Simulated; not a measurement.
# C₂H₈ClN₂Nb: a spread of methods and bases

How do the results and run time of C₂H₈ClN₂Nb respond when the settings are drawn wide?

The runs use an electronic-structure code, Gaussian basis; the settings change from run to run.

## 1. The geometry

An earlier PBE0-D4 in a triple-zeta def2 set relaxation fixed the geometry. Nb takes a core potential in def2 sets; no spin-orbit term is included.

14 atoms, charge 0, spin multiplicity 1.

Atoms are counted from 1 here; the program's logs count them from 0.

Bond lengths: C1–N2 1.420 Å, C1–H7 1.095 Å, C1–H8 1.095 Å, C1–H9 1.095 Å, N2–Nb3 1.738 Å, Nb3–C4 2.159 Å, Nb3–N5 1.960 Å, Nb3–Cl6 2.333 Å, C4–H10 1.097 Å, C4–H11 1.097 Å, C4–H12 1.092 Å, N5–H13 1.013 Å, N5–H14 1.008 Å. Angles: N2–C1–H7 111.2°, N2–C1–H8 110.6°, N2–C1–H9 110.6°, H7–C1–H8 108.1°, H7–C1–H9 108.3°, H8–C1–H9 107.9°, C1–N2–Nb3 174.5°, N2–Nb3–C4 102.7°, N2–Nb3–N5 104.0°, N2–Nb3–Cl6 113.4°, C4–Nb3–N5 107.2°, C4–Nb3–Cl6 110.8°, N5–Nb3–Cl6 117.5°, Nb3–C4–H10 109.9°, Nb3–C4–H11 108.4°, Nb3–C4–H12 113.3°, H10–C4–H11 108.3°, H10–C4–H12 108.7° and more.

As a file:

```xyz
14
charge 0, multiplicity 1
C    -2.07813   -1.15654    0.65515
N    -1.02794   -0.32820    0.17910
Nb    0.17605    0.69107   -0.55025
C     1.84556   -0.65352   -0.80519
N     0.65770    1.94941    0.87360
Cl   -0.48611    1.58706   -2.60038
H    -2.94218   -1.12460   -0.01681
H    -2.40675   -0.83091    1.64814
H    -1.74360   -2.19632    0.73469
H     2.71542   -0.10182   -1.18258
H     1.57019   -1.41139   -1.54826
H     2.13015   -1.16911    0.11428
H     1.29462    2.72178    0.71879
H     0.28191    1.99398    1.80831
```

## 2. RPBE/def2-mTZVPP

Options: atoms shaken by 0.15 Å, D4 dispersion, relativity set to none.

in.yaml

```yaml
crystal:
  periodic: [false, false, false]
  atoms:
    - {symbol: C, position_ang: [-2.143616, -1.270015, 0.580317]}
    - {symbol: N, position_ang: [-0.950358, -0.364683, -0.144143]}
    - {symbol: Nb, position_ang: [0.237364, 0.799262, -0.464862]}
    - {symbol: C, position_ang: [1.430356, -0.367653, -0.848806]}
    - {symbol: N, position_ang: [0.486841, 1.900983, 1.066460]}
    - {symbol: Cl, position_ang: [-0.461554, 1.258938, -2.477752]}
    - {symbol: H, position_ang: [-3.157716, -0.974258, 0.142396]}
    - {symbol: H, position_ang: [-2.317567, -0.979417, 1.732838]}
    - {symbol: H, position_ang: [-1.721033, -2.219998, 0.877561]}
    - {symbol: H, position_ang: [2.507159, -0.170768, -1.161221]}
    - {symbol: H, position_ang: [1.487700, -1.222392, -1.512785]}
    - {symbol: H, position_ang: [2.091589, -1.064962, -0.136699]}
    - {symbol: H, position_ang: [1.406775, 2.596065, 0.633265]}
    - {symbol: H, position_ang: [0.367496, 1.837532, 1.691689]}
basis:
  gaussian: {orbitals: def2-mTZVPP}
hamiltonian: {xc: {name: RPBE}, dispersion: d4, pseudopotentials: {relativity: none}}
output: {forces: true}
```

Launch:

```bash
> dft run in.yaml --threads 2 --pin off --events-out ev --progress --plain --max-ram 20480MiB --backend cpu
```

The program printed, shortened:

```text
Functional definition: RPBE
  name "RPBE"
  cite "Hammer, Hansen & Nørskov, Phys. Rev. B 59, 7413 (1999) doi:10.1103/PhysRevB.59.7413"
  cite "Perdew, Burke & Ernzerhof, Phys. Rev. Lett. 77, 3865 (1996) doi:10.1103/PhysRevLett.77.3865"
[...]
1707 factors; their error is unknown
[...]
mean field -19249.11438636 eV, -707.3919061802 hartree, gradient 2.0e-5 eV, S^2 0.000000; 0 other end points of the search recorded, 0 dependent functions left out
[...]
reference -19249.11446967 eV, -707.3919092420 hartree; 32, 32 occupied and 154, 154 virtual orbitals, 1707 factors
Total energy: -19250.24582419 eV, -707.4334857536 hartree
Atom 0 at    -2.143616    -1.270015     0.580317 Å, force     1.074634     3.673043     1.478419 eV/Å
Atom 1 at    -0.950358    -0.364683    -0.144143 Å, force    -5.913154    -4.161305     4.131492 eV/Å
Atom 2 at     0.237364     0.799262    -0.464862 Å, force    -8.361384     8.310222     1.902077 eV/Å
Atom 3 at     1.430356    -0.367653    -0.848806 Å, force    15.363026   -11.993251    -1.973110 eV/Å
Atom 4 at     0.486841     1.900983     1.066460 Å, force    15.580323     9.421761   -63.952189 eV/Å
Atom 5 at    -0.461554     1.258938    -2.477752 Å, force    -1.061634     1.765289    -3.900576 eV/Å
Atom 6 at    -3.157716    -0.974258     0.142396 Å, force     1.374442    -1.328624    -0.119109 eV/Å
Atom 7 at    -2.317567    -0.979417     1.732838 Å, force     0.630315     0.655581    -1.991964 eV/Å
Atom 8 at    -1.721033    -2.219998     0.877561 Å, force    -0.309002    -1.183893    -1.433538 eV/Å
Atom 9 at     2.507159    -0.170768    -1.161221 Å, force    -0.187651     2.030157    -0.488912 eV/Å
Atom 10 at     1.487700    -1.222392    -1.512785 Å, force    -1.714379    -0.689180    -1.018136 eV/Å
Atom 11 at     2.091589    -1.064962    -0.136699 Å, force    -1.863267     0.823692     0.570402 eV/Å
Atom 12 at     1.406775     2.596065     0.633265 Å, force    -3.269108    -2.143516     2.630361 eV/Å
Atom 13 at     0.367496     1.837532     1.691689 Å, force   -11.343160    -5.179977    64.164784 eV/Å
Dipole moment:     0.385268    -0.177421     0.565795 e Å
```

Wall time 3.7 s (2 threads, shared host); peak memory 0.3 GiB.

Largest force 66.494 eV/Å, dipole 3.40 D.

## 3. SVWN5/def2-TZVP

Set apart from the defaults: multiplicity 3, restricted open-shell orbitals, atoms shaken by 0.03 Å, high accuracy.

in.yaml

```yaml
crystal:
  periodic: [false, false, false]
  atoms:
    - {symbol: C, position_ang: [-2.017450, -1.137718, 0.667795]}
    - {symbol: N, position_ang: [-1.015228, -0.385512, 0.226191]}
    - {symbol: Nb, position_ang: [0.193612, 0.720108, -0.506680]}
    - {symbol: C, position_ang: [1.854442, -0.627942, -0.829780]}
    - {symbol: N, position_ang: [0.668516, 1.922745, 0.847236]}
    - {symbol: Cl, position_ang: [-0.461084, 1.559460, -2.582354]}
    - {symbol: H, position_ang: [-2.942276, -1.163646, -0.002470]}
    - {symbol: H, position_ang: [-2.433047, -0.797865, 1.664585]}
    - {symbol: H, position_ang: [-1.721715, -2.173036, 0.713573]}
    - {symbol: H, position_ang: [2.744763, -0.120957, -1.160706]}
    - {symbol: H, position_ang: [1.528161, -1.407273, -1.545249]}
    - {symbol: H, position_ang: [2.170448, -1.175318, 0.051226]}
    - {symbol: H, position_ang: [1.312806, 2.698194, 0.675543]}
    - {symbol: H, position_ang: [0.356506, 2.019475, 1.841404]}
basis:
  gaussian: {orbitals: def2-TZVP}
magnetization: {spin_polarized: false, initial_magnetization: 2}
hamiltonian: {xc: {name: SVWN5}}
accuracy: high
output: {forces: true}
```

The command is unchanged.

The program printed, shortened:

```text
Functional definition: SVWN5
  name "SVWN5"
  cite "Dirac, Proc. Camb. Phil. Soc. 26, 376 (1930) doi:10.1017/S0305004100016108"
  cite "Slater, Phys. Rev. 81, 385 (1951) doi:10.1103/PhysRev.81.385"
  cite "Vosko, Wilk & Nusair, Can. J. Phys. 58, 1200 (1980) doi:10.1139/p80-159"
[...]
4618 factors; integrals over basis functions are off by at most 1.9e-8 eV
[...]
mean field -19172.08121177 eV, -704.5609892292 hartree, gradient 5.4e-8 eV, S^2 2.000000; 16 other end points of the search recorded, 0 dependent functions left out
[...]
reference -19172.08121957 eV, -704.5609895159 hartree; 33, 31 occupied and 216, 218 virtual orbitals, 4618 factors
Total energy: -19172.08121957 eV, -704.5609895159 hartree
Atom 0 at    -2.017450    -1.137718     0.667795 Å, force    -1.739154    -0.148946     1.123178 eV/Å
[...]
Atom 4 at     0.668516     1.922745     0.847236 Å, force     0.452278     2.069839     2.157693 eV/Å
Atom 5 at    -0.461084     1.559460    -2.582354 Å, force     0.035544     0.097027    -0.101958 eV/Å
Atom 6 at    -2.942276    -1.163646    -0.002470 Å, force     0.600081     0.204708     0.054528 eV/Å
Atom 7 at    -2.433047    -0.797865     1.664585 Å, force     0.067677    -0.234947    -0.356780 eV/Å
Atom 8 at    -1.721715    -2.173036     0.713573 Å, force     0.089128    -1.250026     0.157120 eV/Å
Atom 9 at     2.744763    -0.120957    -1.160706 Å, force     0.642427     0.421599    -0.662289 eV/Å
Atom 10 at     1.528161    -1.407273    -1.545249 Å, force     0.092638     0.277457    -0.271888 eV/Å
Atom 11 at     2.170448    -1.175318     0.051226 Å, force    -0.101611    -0.158191     0.995347 eV/Å
Atom 12 at     1.312806     2.698194     0.675543 Å, force     0.353477     0.214142     0.038668 eV/Å
Atom 13 at     0.356506     2.019475     1.841404 Å, force     0.093466    -0.262913    -0.801550 eV/Å
Dipole moment:    -0.152454    -0.186743     0.818145 e Å
```

Wall time 93 s (2 threads, shared host); peak memory 2 GiB.

Largest force 3.024 eV/Å, dipole 4.10 D.

## 4. MP2/def2-SVPD

This run has charge +1, multiplicity 2, restricted open-shell orbitals.

in.yaml

```yaml
crystal:
  periodic: [false, false, false]
  atoms:
    - {symbol: C, position_ang: [-2.078132, -1.156535, 0.655150]}
    - {symbol: N, position_ang: [-1.027942, -0.328197, 0.179104]}
    - {symbol: Nb, position_ang: [0.176054, 0.691066, -0.550248]}
    - {symbol: C, position_ang: [1.845562, -0.653524, -0.805195]}
    - {symbol: N, position_ang: [0.657697, 1.949406, 0.873596]}
    - {symbol: Cl, position_ang: [-0.486108, 1.587064, -2.600376]}
    - {symbol: H, position_ang: [-2.942179, -1.124595, -0.016806]}
    - {symbol: H, position_ang: [-2.406753, -0.830914, 1.648145]}
    - {symbol: H, position_ang: [-1.743599, -2.196318, 0.734691]}
    - {symbol: H, position_ang: [2.715423, -0.101818, -1.182584]}
    - {symbol: H, position_ang: [1.570189, -1.411386, -1.548258]}
    - {symbol: H, position_ang: [2.130153, -1.169112, 0.114281]}
    - {symbol: H, position_ang: [1.294624, 2.721777, 0.718794]}
    - {symbol: H, position_ang: [0.281912, 1.993985, 1.808308]}
basis:
  gaussian: {orbitals: def2-SVPD}
total_charge: 1
magnetization: {spin_polarized: false, initial_magnetization: 1}
hamiltonian: {xc: {name: HF}}
correlation: {method: mp2}
output: {forces: true}
```

Same command.

The program printed, shortened:

```text
Functional definition: HF
  name "HF"
  cite "Fock, Z. Phys. 61, 126 (1930) doi:10.1007/BF01340294"
  parent pbe
[...]
1998 factors; integrals over basis functions are off by at most 1.1e-3 eV
[...]
mean field -19175.45060594 eV, -704.6848121809 hartree, gradient 3.4e-6 eV, S^2 0.750000; 8 other end points of the search recorded, 0 dependent functions left out
[...]
9 core orbitals not correlated: weight in the atoms' cores, before any rotation towards them, 1.000 or more for the frozen orbitals, at most 0.000 for the correlated occupied ones
reference -19175.45060594 eV, -704.6848121809 hartree; 23, 22 occupied and 173, 174 virtual orbitals, 1998 factors
second order -30.48705990 eV of doubles, -0.08116644 eV of singles
[...]
Total energy: -19206.01883228 eV, -705.8081737790 hartree
Atom 0 at    -2.078132    -1.156535     0.655150 Å, force     0.746285     0.354390     0.951966 eV/Å
[...]
Atom 4 at     0.657697     1.949406     0.873596 Å, force    -0.274914    -1.028757    -1.006330 eV/Å
Atom 5 at    -0.486108     1.587064    -2.600376 Å, force     0.281711    -0.420627     1.030722 eV/Å
Atom 6 at    -2.942179    -1.124595    -0.016806 Å, force    -0.128250     0.113608    -0.574681 eV/Å
Atom 7 at    -2.406753    -0.830914     1.648145 Å, force    -0.089313     0.204950     0.071293 eV/Å
Atom 8 at    -1.743599    -2.196318     0.734691 Å, force     0.162126    -0.292785    -0.332679 eV/Å
Atom 9 at     2.715423    -0.101818    -1.182584 Å, force     0.194734     0.173892    -0.048667 eV/Å
Atom 10 at     1.570189    -1.411386    -1.548258 Å, force    -0.257995    -0.092773    -0.279156 eV/Å
Atom 11 at     2.130153    -1.169112     0.114281 Å, force     0.058870    -0.059432     0.411741 eV/Å
Atom 12 at     1.294624     2.721777     0.718794 Å, force     0.329967     0.423819    -0.188492 eV/Å
Atom 13 at     0.281912     1.993985     1.808308 Å, force    -0.174979    -0.027069     0.611097 eV/Å
Dipole moment:    -0.300111    -0.410208     0.930925 e Å
```

Wall time 2 min (2 threads, shared host); peak memory 1.1 GiB.

Largest force 6.556 eV/Å.

## 5. CCSD(T)/cc-pVTZ-DK

Options: unrestricted orbitals, correlated electrons set to outside_noble_gas, 2 DIIS vectors.

Edit in.yaml of step 4 so:

```diff
@@ -18,7 +18,5 @@
 basis:
-  gaussian: {orbitals: def2-SVPD}
-total_charge: 1
-magnetization: {spin_polarized: false, initial_magnetization: 1}
+  gaussian: {orbitals: cc-pVTZ-DK}
+magnetization: {spin_polarized: true, initial_magnetization: 0}
 hamiltonian: {xc: {name: HF}}
-correlation: {method: mp2}
-output: {forces: true}
+correlation: {method: ccsd_t, electrons: outside_noble_gas, diis_vectors: 2}
```

Launch:

```bash
> dft run in.yaml --threads 2 --pin off --events-out ev --progress --plain --max-ram 20480MiB --backend cuda --devices 0, --max-vram 18GiB
```

The program printed, shortened:

```text
Functional definition: HF
  name "HF"
  cite "Fock, Z. Phys. 61, 126 (1930) doi:10.1007/BF01340294"
  parent pbe
[...]
2082 factors; integrals over basis functions are off by at most 1.0e-3 eV
[...]
mean field -121573.04599044 eV, -4467.7270349782 hartree, gradient 4.6e-6 eV, S^2 0.000000; 3 other end points of the search recorded, 0 dependent functions left out
determinant -121573.04599044 eV, -4467.7270349782 hartree, with singles and doubles -121606.26508203 eV, -4468.9478140777 hartree
determinant -121570.33646186 eV, -4467.6274616396 hartree, with singles and doubles -121602.08217568 eV, -4468.7940951044 hartree
27 core orbitals not correlated: weight in the atoms' cores, before any rotation towards them, 0.984 or more for the frozen orbitals, at most 0.006 for the correlated occupied ones
reference -121573.04599044 eV, -4467.7270349782 hartree; 19, 19 occupied and 297, 297 virtual orbitals, 2082 factors
second order -32.44346768 eV of doubles, -0.00000000 eV of singles
cycle   1  -32.76067969 eV  change    -2.1e0 eV  update   3.4e-2
[...]
cycle  10  -32.85287500 eV  change   -4.0e-5 eV  update   4.2e-5
perturbative correction -1.76577813 eV, -0.0648911494 hartree
Total energy: -121607.66464357 eV, -4468.9992470155 hartree
Relativity: scalar
```

It took 97 s on 1 × H100 (card shared with other runs) with 2 threads, shared host; peak host memory 2.5 GiB.

⟨S²⟩ 0.000, T1 0.019.

[end of part 1 of 2]

Hardware used for the timed runs behind this: 2 threads (processor not recorded), plus one NVIDIA H100 GPU for one of the runs. Some GPUs were shared, and the program was a development build.
